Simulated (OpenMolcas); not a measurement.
# Re²⁺ among point charges: CASSCF and CASPT2 levels and susceptibility, part 2 of 2

Aim: the splitting of the states of Re²⁺ in the field of 6 point charges, its lowest levels with spin-orbit coupling and its magnetic susceptibility.

OpenMolcas 26.06; ANO-RCC-VDZP, DKH2, active space 5 electrons in 5 orbitals (5d), orbitals: per spin and parity. Surroundings: 6 point charges of -1.5 e arranged as a tetragonal octahedron (D4h), 2.15 Å from the ion, with the axial distance 2.515 Å. Earlier steps stand in the parts before.

## 7. CASPT2: IPEA 0.25, imaginary shift 0.1 (closed shells correlated: 5s 5p)

a.inp

```
>>> COPY JOB001 $Project.JobIph
&CASPT2
Multistate=1 1
Frozen=14 16
IPEA=0.25
Imaginary=0.1
MaxIter=60
WThr=0.0 0.3 0.05
PrWF=0.5
NoMix
>>> COPY JOB002 $Project.JobIph
&CASPT2
Multistate=24 1 2 3 4 5 6 7 8 9 10 11 12 13 14 15 16 17 18 19 20 21 22
23 24
NoMult
Frozen=14 16
IPEA=0.25
Imaginary=0.1
MaxIter=60
WThr=0.0 0.3 0.05
PrWF=0.5
NoMix
>>> COPY JOB003 $Project.JobIph
&CASPT2
Multistate=75 1 2 3 4 5 6 7 8 9 10 11 12 13 14 15 16 17 18 19 20 21 22
23 24 25 26 27 28 29 30 31 32 33 34 35 36 37 38 39 40 41 42 43 44 45 46
47 48 49 50 51 52 53 54 55 56 57 58 59 60 61 62 63 64 65 66 67 68 69 70
71 72 73 74 75
NoMult
Frozen=14 16
IPEA=0.25
Imaginary=0.1
MaxIter=60
WThr=0.0 0.3 0.05
PrWF=0.5
NoMix
```

What it wrote:

```text
Orbital specifications:
      -----------------------

      Symmetry species                           1   2
                                                ag  au
      Frozen orbitals                           14  16
      Inactive orbitals                          1   3
      Active orbitals                            5   0
      Secondary orbitals                        16  13
      Deleted orbitals                           0   0
      Number of basis functions                 36  32
Type of calculation                        SS-CASPT2
      Fock operator                              state-specific
      IPEA shift                                 0.25
      Real shift                                 0.00
      Imaginary shift                            0.10
      The input orbitals will be transformed to quasi-canonical
Reference energy:      -16680.0323643394
      E2 (Non-variational):      -0.2135524560
      Shift correction:          -0.0001094040
      E2 (Variational):          -0.2136618601
      Total energy:          -16680.2460261995
      Residual norm:              0.0000002698
      Reference weight:           0.96052
      Contributions to the CASPT2 correlation energy
      Active & Virtual Only:         -0.0346875523
      One Inactive Excited:          -0.1031095837
      Two Inactive Excited:          -0.0757553200
::    CASPT2 Root  1     Total energy: -16680.24602620
Orbital specifications:
      -----------------------

      Symmetry species                           1   2
                                                ag  au
      Frozen orbitals                           14  16
      Inactive orbitals                          1   3
      Active orbitals                            5   0
      Secondary orbitals                        16  13
      Deleted orbitals                           0   0
      Number of basis functions                 36  32
Type of calculation                        SS-CASPT2
      Fock operator                              state-specific
      IPEA shift                                 0.25
      Real shift                                 0.00
      Imaginary shift                            0.10
      The input orbitals will be transformed to quasi-canonical
Reference energy:      -16679.9800155891
      E2 (Non-variational):      -0.2216120732
      Shift correction:          -0.0001465270
      E2 (Variational):          -0.2217586001
      Total energy:          -16680.2017741893
      Residual norm:              0.0000003336
      Reference weight:           0.95659
      Contributions to the CASPT2 correlation energy
      Active & Virtual Only:         -0.0421321226
      One Inactive Excited:          -0.1004176768
      Two Inactive Excited:          -0.0790622738
Reference energy:      -16679.9722090182
      E2 (Non-variational):      -0.2231934918
      Shift correction:          -0.0001715065
      E2 (Variational):          -0.2233649983
      Total energy:          -16680.1955740165
      Residual norm:              0.0000003544
      Reference weight:           0.95583
      Contributions to the CASPT2 correlation energy
      Active & Virtual Only:         -0.0433459803
      One Inactive Excited:          -0.1006905958
      Two Inactive Excited:          -0.0791569157
::    CASPT2 Root  1     Total energy: -16680.20177419
::    CASPT2 Root  2     Total energy: -16680.19557402
::    CASPT2 Root  3     Total energy: -16680.19557404
::    CASPT2 Root  4     Total energy: -16680.16521559
::    CASPT2 Root  5     Total energy: -16680.16521556
::    CASPT2 Root  6     Total energy: -16680.16591388
::    CASPT2 Root  7     Total energy: -16680.16039729
::    CASPT2 Root  8     Total energy: -16680.15727322
::    CASPT2 Root  9     Total energy: -16680.15394982
::    CASPT2 Root 10     Total energy: -16680.15564839
::    CASPT2 Root 11     Total energy: -16680.15564836
::    CASPT2 Root 12     Total energy: -16680.14269595
::    CASPT2 Root 13     Total energy: -16680.13972817
::    CASPT2 Root 14     Total energy: -16680.12362369
::    CASPT2 Root 15     Total energy: -16680.11753415
::    CASPT2 Root 16     Total energy: -16680.11753414
::    CASPT2 Root 17     Total energy: -16680.11353963
::    CASPT2 Root 18     Total energy: -16680.09829029
::    CASPT2 Root 19     Total energy: -16680.09378135
::    CASPT2 Root 20     Total energy: -16680.09378139
::    CASPT2 Root 21     Total energy: -16680.08373082
::    CASPT2 Root 22     Total energy: -16680.05882994
::    CASPT2 Root 23     Total energy: -16680.04844870
::    CASPT2 Root 24     Total energy: -16680.04844868
Orbital specifications:
      -----------------------

      Symmetry species                           1   2
                                                ag  au
      Frozen orbitals                           14  16
      Inactive orbitals                          1   3
      Active orbitals                            5   0
      Secondary orbitals                        16  13
      Deleted orbitals                           0   0
      Number of basis functions                 36  32
Type of calculation                        SS-CASPT2
      Fock operator                              state-specific
      IPEA shift                                 0.25
      Real shift                                 0.00
      Imaginary shift                            0.10
      The input orbitals will be transformed to quasi-canonical
Reference energy:      -16679.9560839628
      E2 (Non-variational):      -0.2221989458
      Shift correction:          -0.0001278237
      E2 (Variational):          -0.2223267695
      Total energy:          -16680.1784107323
      Residual norm:              0.0000001404
      Reference weight:           0.95737
      Contributions to the CASPT2 correlation energy
      Active & Virtual Only:         -0.0444487263
      One Inactive Excited:          -0.0980633148
      Two Inactive Excited:          -0.0796869047
Reference energy:      -16679.9414769766
      E2 (Non-variational):      -0.2217316520
      Shift correction:          -0.0001281913
      E2 (Variational):          -0.2218598432
      Total energy:          -16680.1633368199
      Residual norm:              0.0000000931
      Reference weight:           0.95754
      Contributions to the CASPT2 correlation energy
      Active & Virtual Only:         -0.0434465255
      One Inactive Excited:          -0.1000184757
      Two Inactive Excited:          -0.0782666508
::    CASPT2 Root  1     Total energy: -16680.17841073
::    CASPT2 Root  2     Total energy: -16680.16333682
::    CASPT2 Root  3     Total energy: -16680.16333683
::    CASPT2 Root  4     Total energy: -16680.14830414
::    CASPT2 Root  5     Total energy: -16680.14685797
::    CASPT2 Root  6     Total energy: -16680.14699341
::    CASPT2 Root  7     Total energy: -16680.14979786
::    CASPT2 Root  8     Total energy: -16680.14979786
::    CASPT2 Root  9     Total energy: -16680.14398753
::    CASPT2 Root 10     Total energy: -16680.14398754
::    CASPT2 Root 11     Total energy: -16680.13924291
::    CASPT2 Root 12     Total energy: -16680.13219915
::    CASPT2 Root 13     Total energy: -16680.12027872
::    CASPT2 Root 14     Total energy: -16680.12027871
::    CASPT2 Root 15     Total energy: -16680.12391064
::    CASPT2 Root 16     Total energy: -16680.11427437
::    CASPT2 Root 17     Total energy: -16680.11403666
::    CASPT2 Root 18     Total energy: -16680.11192364
::    CASPT2 Root 19     Total energy: -16680.11665098
::    CASPT2 Root 20     Total energy: -16680.11665099
::    CASPT2 Root 21     Total energy: -16680.10926213
::    CASPT2 Root 22     Total energy: -16680.10564925
::    CASPT2 Root 23     Total energy: -16680.10564925
::    CASPT2 Root 24     Total energy: -16680.11181927
::    CASPT2 Root 25     Total energy: -16680.10370912
::    CASPT2 Root 26     Total energy: -16680.10370912
::    CASPT2 Root 27     Total energy: -16680.10375138
::    CASPT2 Root 28     Total energy: -16680.10141298
::    CASPT2 Root 29     Total energy: -16680.09478983
::    CASPT2 Root 30     Total energy: -16680.08788976
```

This run took 12 s in all on 1 thread of Arm Neoverse V1, shared host.

SS-CASPT2: lowest energy less the reference's lowest, -0.2137 hartree; reference weights 0.937 to 0.961.

Spin-free states, with their symmetry labels:

```csv
state,degeneracy,E (cm-1),free-ion L (%)
6A1,1,0,S (100)
4A2,1,9712,G (60)
4E,2,11073,G (49)
2B2,1,14840,I (25)
4B1,1,17583,G (82)
4E,2,17736,G (65)
2E,2,18148,I (43)
4A1,1,18793,G (95)
4A1,1,19479,D (53)
4E,2,19836,D (47)
4B2,1,20208,G (99)
2E,2,21120,F (41)
2B1,1,21448,I (57)
2B2,1,21735,I (58)
2A2,1,21765,I (64)
2E,2,22395,I (41)
4A1,1,22678,G (58)
4B1,1,23330,D (72)
2A1,1,23436,I (46)
2B1,1,24982,D (33)
2A1,1,26801,I (32)
4B2,1,26864,D (92)
2E,2,27598,I (61)
4E,2,28201,P (56)
```

With spin-orbit coupling:

| E (cm-1) | Degeneracy | Label | 2S+1 | g |
| --- | --- | --- | --- | --- |
| 0 | 2 | E1/2 | 6 | 1.94 5.77 5.77 |
| 150 | 2 | E3/2 | 6 | 1.24 1.24 5.44 |
| 670 | 2 | E3/2 | 6 | 1.27 1.27 9.37 |
| 8820 | 2 | E3/2 | 4 | 1.46 2.82 2.82 |
| 9980 | 2 | E1/2 | 4 | 3.29 3.29 4.02 |
| 11040 | 2 | E3/2 | 4 | 0.18 0.18 2.93 |
| 11540 | 2 | E1/2 | 4 | 0.26 1.78 1.78 |
| 12850 | 2 | E1/2 | 4 | 0.23 1.84 1.84 |
| 12910 | 2 | E3/2 | 4 | 1.14 1.14 1.77 |
| 14990 | 2 | E3/2 | 4 | 1.02 1.02 2.40 |
| 16110 | 2 | E1/2 | 4 | 1.15 1.15 1.93 |
| 16560 | 2 | E1/2 | 4 | 0.01 3.00 3.00 |
| 16630 | 2 | E3/2 | 4 | 0.23 0.23 2.56 |
| 17590 | 2 | E3/2 | 4 | 1.82 1.82 3.66 |
| 18320 | 2 | E3/2 | 2 | 1.19 3.66 3.66 |
| 18560 | 2 | E1/2 | 4 | 0.66 0.66 0.85 |
| 19130 | 2 | E3/2 | 4 | 0.27 0.27 4.83 |
| 19470 | 2 | E1/2 | 4 | 0.80 0.80 4.68 |
| 19810 | 2 | E1/2 | 4 | 0.23 2.71 2.71 |
| 19970 | 2 | E1/2 | 4 | 1.09 1.09 2.33 |
| 20130 | 2 | E3/2 | 4 | 0.40 0.40 1.53 |
| 20440 | 2 | E3/2 | 4 | 1.76 1.76 2.83 |
| 20570 | 2 | E1/2 | 4 | 0.98 0.98 2.90 |
| 21280 | 2 | E3/2 | 4 | 0.81 0.81 1.26 |

Powder χT (cm³ K/mol): 2.23 at 2 K, 2.28 at 5 K, 2.37 at 10 K, 2.54 at 20 K, 3.00 at 50 K, 3.44 at 100 K, 3.62 at 150 K, 3.71 at 200 K, 3.78 at 250 K, 3.82 at 300 K.

## 8. The methods side by side

A. CASSCF
B. SS-CASPT2, IPEA 0.25, imaginary shift 0.1 (closed shells correlated: 5s 5p)

```csv
method,ground state,first gap with spin-orbit (cm-1),χT at 300 K
A,6A1,136.2,3.96
B,6A1,149.7,3.82
```

## 9. Outcome

What follows sums up all 2 parts.

```
                 quantity                                                                        value
                   method  SS-CASPT2, IPEA 0.25, imaginary shift 0.1 (closed shells correlated: 5s 5p)
   spin-free ground state                                              6A1, 1-fold in its orbital part
             lowest level                                            2-fold E1/2, g = 1.94, 5.77, 5.77
               next level                                                                   149.7 cm⁻¹
              χT at 300 K                                                               3.82 cm³ K/mol
effective moment at 300 K                                                                      5.53 μB
```

Cost by method:

| method | time of its own steps | time with the reference |
| --- | --- | --- |
| A. CASSCF | 29 s | 29 s |
| B. SS-CASPT2, IPEA 0.25, imaginary shift 0.1, +5s 5p | 12 s | 42 s |

Times are of one thread on a shared host.

**Reading.** The spin-free ground state (6A1) comes to 100 % from free-ion S terms and keeps the highest spin of the shell. χT at 300 K is 3.82, against 4.39 cm³ K/mol for the spin alone, so spin-orbit coupling lowers it. An active space of the d shell alone favours high spin; real ions in strong fields can be low spin. The field of point charges can differ much from that of real complexes. With metal d orbitals alone active, the gaps between spin states are rough; where two lie within a few thousand cm-1, their order is open. Point charges carry no covalency, so the field is a model and not that of real ligands.
